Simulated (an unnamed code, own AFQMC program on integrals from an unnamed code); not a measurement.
# GaBGeH (doublet): quantum Monte Carlo beside coupled cluster at distance Ga3–H4 = 5.234 Å, cc-pVDZ

Aim: compute GaBGeH (doublet) with auxiliary-field quantum Monte Carlo on the same integrals as coupled cluster, and set the energies side by side.

Method: cc-pVDZ, frozen cores; program: unnamed code, Gaussian basis, and an in-house AFQMC program on its integrals; all values are calculated.

The runs, in order: PBE (unrestricted); r2SCAN (unrestricted); PBE0 (unrestricted); B3LYP (unrestricted); wB97M-V (unrestricted); B2PLYP (unrestricted); CCSD(T) on UHF; CCSDT(Q) on UHF; Phaseless AFQMC, CISD trial on UHF; Phaseless AFQMC, single-determinant trial on UHF.

18 further runs of the same task are left out: 2 that didn't finish, 16 set aside as unsound or not needed. Runs told in other sessions of the task aren't counted.

## (1) What is computed

The geometry derives from a PBE0/def2-TZVP stationary point (not a proven minimum). One bond is set to the value named and the two fragments are kept rigid. No spin-orbit coupling is included. The filled d shell of Ge, Ga may be among the frozen orbitals whatever the setting's name suggests.

4 atoms, charge 0, spin multiplicity 2.

Atoms are counted from 1 here; the program's logs count them from 0.

Bond lengths: B1–Ge2 1.894 Å, B1–Ga3 1.989 Å, Ge2–Ga3 2.532 Å. Angles: Ge2–B1–Ga3 81.4°, B1–Ge2–Ga3 51.0°, B1–Ga3–Ge2 47.7°.

As a file:

```
B     0.00000   -1.38091    0.11865
Ge    0.00000    0.12048    1.27301
Ga    0.00000    0.05499   -1.25830
H     0.00000    2.32496   -5.97444
```

## (2) PBE (unrestricted)

in.yaml

```yaml
crystal:
  periodic: [false, false, false]
  atoms:
    - {symbol: B, position_ang: [0.000000, -1.380911, 0.118653]}
    - {symbol: Ge, position_ang: [0.000000, 0.120478, 1.273011]}
    - {symbol: Ga, position_ang: [0.000000, 0.054991, -1.258299]}
    - {symbol: H, position_ang: [0.000000, 2.324962, -5.974440]}
basis:
  gaussian: {orbitals: cc-pVDZ}
magnetization: {spin_polarized: true, initial_magnetization: 1}
hamiltonian: {xc: {name: PBE}}
output: {orbitals: {seedname: orbitals}}
```

Started as:

```console
$ dft run in.yaml --threads 1 --pin off --events-out ev --progress --plain --max-ram 1382MiB
```

The log of the run:

```text
Functional definition: PBE
  name "PBE"
  cite "Perdew, Burke & Ernzerhof, Phys. Rev. Lett. 77, 3865 (1996) doi:10.1103/PhysRevLett.77.3865"
  parent pbe
  parameter kappa = 0.804
  parameter beta = 0.06672455060314922
  exchange = pbe_x(kappa = kappa, mu = beta*pi^2/3)
  correlation = pbe_c(beta = beta)
965 factors; their error is unknown
mean field evaluation 1: about -109551.5055 eV, gradient 4.0e1 eV
mean field evaluation 2: about -109476.0295 eV, gradient 8.2e1 eV
mean field evaluation 4: about -109545.3744 eV, gradient 4.1e1 eV
mean field evaluation 8: about -109563.5146 eV, gradient 8.1e-2 eV
mean field evaluation 16: about -109563.6308 eV, gradient 2.4e-5 eV
mean field evaluation 32: about -109563.5319 eV, gradient 6.1e-3 eV
mean field evaluation 64: about -109563.0520 eV, gradient 3.0e0 eV
mean field evaluation 96: about -109563.4528 eV, gradient 1.3e0 eV
mean field evaluation 128: about -109563.4557 eV, gradient 1.8e0 eV
mean field -109563.63079148 eV, -4026.3891666904 hartree, gradient 2.4e-5 eV, S^2 1.425535; 14 other end points of the search recorded, 0 dependent functions left out
reference -109563.63083383 eV, -4026.3891682471 hartree; 35, 34 occupied and 38, 39 virtual orbitals, 965 factors
Total energy: -109563.63083383 eV, -4026.3891682471 hartree
```

Wall time 8.5 s (1 thread of AMD EPYC 9R45 (Zen 5), shared host).

From the report: ⟨S²⟩ of the determinant 1.426 (pure doublet: 0.75). The determinant of PBE (⟨S²⟩ 1.43) is far from a pure spin state, so its energy mixes those of several spin states; that is harmless only where they are near-degenerate.

## (3) r2SCAN (unrestricted)

Edit in.yaml of step 2 so:

```diff
@@ -10,3 +10,2 @@
 magnetization: {spin_polarized: true, initial_magnetization: 1}
-hamiltonian: {xc: {name: PBE}}
-output: {orbitals: {seedname: orbitals}}
+hamiltonian: {xc: {name: r2SCAN}}
```

The command is unchanged.

The log of the run, cut to the lines that bear on the results:

```text
Functional definition: r2SCAN
  name "r2SCAN"
  cite "Furness, Kaplan, Ning, Perdew & Sun, J. Phys. Chem. Lett. 11, 8208 (2020) doi:10.1021/acs.jpclett.0c02405"
  cite "Furness, Kaplan, Ning, Perdew & Sun, J. Phys. Chem. Lett. 11, 9248 (2020) doi:10.1021/acs.jpclett.0c03077"
  parent r2scan
[...]
965 factors; their error is unknown
[...]
mean field -109579.90279379 eV, -4026.9871517458 hartree, gradient 3.3e-5 eV, S^2 1.594355; 17 other end points of the search recorded, 0 dependent functions left out
reference -109579.90280915 eV, -4026.9871523103 hartree; 35, 34 occupied and 38, 39 virtual orbitals, 965 factors
Total energy: -109579.90280915 eV, -4026.9871523103 hartree
```

Wall time 26 s (1 thread of AMD EPYC 9R45 (Zen 5), shared host).

From the report: ⟨S²⟩ of the determinant 1.594 (pure doublet: 0.75). The determinant of r2SCAN (⟨S²⟩ 1.59) is far from a pure spin state, so its energy mixes those of several spin states; that is harmless only where they are near-degenerate.

## (4) PBE0 (unrestricted)

Edit in.yaml of step 3 so:

```diff
@@ -10,2 +10,3 @@
 magnetization: {spin_polarized: true, initial_magnetization: 1}
-hamiltonian: {xc: {name: r2SCAN}}
+hamiltonian: {xc: {name: PBE0}}
+output: {orbitals: {seedname: orbitals}}
```

Launched as before.

The log of the run, cut to the lines that bear on the results:

```text
Functional definition: PBE0
  name "PBE0"
  cite "Adamo & Barone, J. Chem. Phys. 110, 6158 (1999) doi:10.1063/1.478522"
  cite "Perdew, Burke & Ernzerhof, Phys. Rev. Lett. 77, 3865 (1996) doi:10.1103/PhysRevLett.77.3865"
  parent pbe
[...]
825 factors; integrals over basis functions are off by at most 6.0e-4 eV
[...]
mean field -109566.00440754 eV, -4026.4763954719 hartree, gradient 1.6e-5 eV, S^2 1.577064; 11 other end points of the search recorded, 0 dependent functions left out
reference -109566.00443934 eV, -4026.4763966406 hartree; 35, 34 occupied and 38, 39 virtual orbitals, 825 factors
Total energy: -109566.00443934 eV, -4026.4763966406 hartree
```

Wall time 13 s (1 thread of AMD EPYC 9R45 (Zen 5), shared host); peak memory 0.28 GiB.

From the report: ⟨S²⟩ of the determinant 1.577 (pure doublet: 0.75). The determinant of PBE0 (⟨S²⟩ 1.58) is far from a pure spin state, so its energy mixes those of several spin states; that is harmless only where they are near-degenerate.

## (5) B3LYP (unrestricted)

Edit in.yaml of step 4 so:

```diff
@@ -10,3 +10,2 @@
 magnetization: {spin_polarized: true, initial_magnetization: 1}
-hamiltonian: {xc: {name: PBE0}}
-output: {orbitals: {seedname: orbitals}}
+hamiltonian: {xc: {name: B3LYP}}
```

The command is unchanged.

The log of the run, cut to the lines that bear on the results:

```text
Functional definition: B3LYP
  name "B3LYP"
  cite "Stephens, Devlin, Chabalowski & Frisch, J. Phys. Chem. 98, 11623 (1994) doi:10.1021/j100096a001"
  cite "Becke, Phys. Rev. A 38, 3098 (1988) doi:10.1103/PhysRevA.38.3098"
  cite "Lee, Yang & Parr, Phys. Rev. B 37, 785 (1988) doi:10.1103/PhysRevB.37.785"
  cite "Vosko, Wilk & Nusair, Can. J. Phys. 58, 1200 (1980) doi:10.1139/p80-159"
[...]
825 factors; integrals over basis functions are off by at most 6.0e-4 eV
[...]
mean field -109583.60542999 eV, -4027.1232211165 hartree, gradient 1.5e-5 eV, S^2 1.493996; 11 other end points of the search recorded, 0 dependent functions left out
reference -109583.60570541 eV, -4027.1232312379 hartree; 35, 34 occupied and 38, 39 virtual orbitals, 825 factors
Total energy: -109583.60570541 eV, -4027.1232312379 hartree
```

It took 9.5 s on 1 thread of AMD EPYC 9R45 (Zen 5), shared host; peak memory 0.28 GiB.

From the report: ⟨S²⟩ of the determinant 1.494 (pure doublet: 0.75). The determinant of B3LYP (⟨S²⟩ 1.49) is far from a pure spin state, so its energy mixes those of several spin states; that is harmless only where they are near-degenerate.

## (6) wB97M-V (unrestricted)

Edit in.yaml of step 5 so:

```diff
@@ -10,2 +10,3 @@
 magnetization: {spin_polarized: true, initial_magnetization: 1}
-hamiltonian: {xc: {name: B3LYP}}
+hamiltonian: {xc: {name: wB97M-V}}
+output: {orbitals: {seedname: orbitals}}
```

The command is unchanged.

The log of the run, cut to the lines that bear on the results:

```text
Functional definition: wB97M-V
  name "wB97M-V"
  cite "Mardirossian & Head-Gordon, J. Chem. Phys. 144, 214110 (2016) doi:10.1063/1.4952647"
  cite "Becke, J. Chem. Phys. 107, 8554 (1997) doi:10.1063/1.475007"
  cite "Vydrov & Van Voorhis, J. Chem. Phys. 133, 244103 (2010) doi:10.1063/1.3521275"
  # Of w^i u^j: cxij and so on, Table III.
[...]
  gx(w, u) = 1 - cx + cx01*u + cx10*w
  gss(w, u) = css00 + css04*u^4 + css10*w + css20*w^2 + css43*w^4*u^3
  gos(w, u) = cos00 + cos10*w + (cos20 + cos21*u)*w^2 + (cos60 + cos61*u)*w^6
[...]
      + integral(e_c_pw_mod_opposite_spin*gos(b97_w_opposite, b97_u_opposite)) + vv10(b, c)
825 factors; integrals over basis functions are off by at most 6.0e-4 eV
225 factors; integrals over basis functions are off by at most 1.0e-4 eV
[...]
mean field -109574.42056265 eV, -4026.7856834675 hartree, gradient 1.5e-5 eV, S^2 1.497677; 10 other end points of the search recorded, 0 dependent functions left out
reference -109574.42060575 eV, -4026.7856850514 hartree; 35, 34 occupied and 38, 39 virtual orbitals, 825 factors
Total energy: -109574.42060575 eV, -4026.7856850514 hartree
```

It took 39 s on 1 thread of AMD EPYC 9R45 (Zen 5), shared host; peak memory 0.44 GiB.

From the report: ⟨S²⟩ of the determinant 1.498 (pure doublet: 0.75). The determinant of wB97M-V (⟨S²⟩ 1.50) is far from a pure spin state, so its energy mixes those of several spin states; that is harmless only where they are near-degenerate.

## (7) B2PLYP (unrestricted)

Edit in.yaml of step 6 so:

```diff
@@ -10,3 +10,3 @@
 magnetization: {spin_polarized: true, initial_magnetization: 1}
-hamiltonian: {xc: {name: wB97M-V}}
-output: {orbitals: {seedname: orbitals}}
+hamiltonian: {xc: {name: B2PLYP}}
+correlation: {electrons: outside_noble_gas}
```

Same command.

The log of the run, cut to the lines that bear on the results:

```text
Functional definition: B2PLYP
  name "B2PLYP"
  cite "Grimme, J. Chem. Phys. 124, 034108 (2006) doi:10.1063/1.2148954"
  cite "Becke, Phys. Rev. A 38, 3098 (1988) doi:10.1103/PhysRevA.38.3098"
  cite "Lee, Yang & Parr, Phys. Rev. B 37, 785 (1988) doi:10.1103/PhysRevB.37.785"
[...]
825 factors; integrals over basis functions are off by at most 6.0e-4 eV
[...]
mean field -109555.42178936 eV, -4026.0874914270 hartree, gradient 2.3e-6 eV, S^2 1.783865; 12 other end points of the search recorded, 0 dependent functions left out
29 core orbitals not correlated: weight in the atoms' cores, before any rotation towards them, 0.995 or more for the frozen orbitals, at most 0.005 for the correlated occupied ones
reference -109555.42196691 eV, -4026.0874979519 hartree; 6, 5 occupied and 38, 39 virtual orbitals, 825 factors
second order -7.15977292 eV of doubles, -0.00000000 eV of singles
Total energy: -109557.35510560 eV, -4026.1585394884 hartree
```

It took 14 s on 1 thread of AMD EPYC 9R45 (Zen 5), shared host; peak memory 0.35 GiB.

From the report: ⟨S²⟩ of the determinant 1.784 (pure doublet: 0.75). The determinant of B2PLYP (⟨S²⟩ 1.78) is far from a pure spin state, so its energy mixes those of several spin states; that is harmless only where they are near-degenerate.

(Continued in part 2 of 2.)
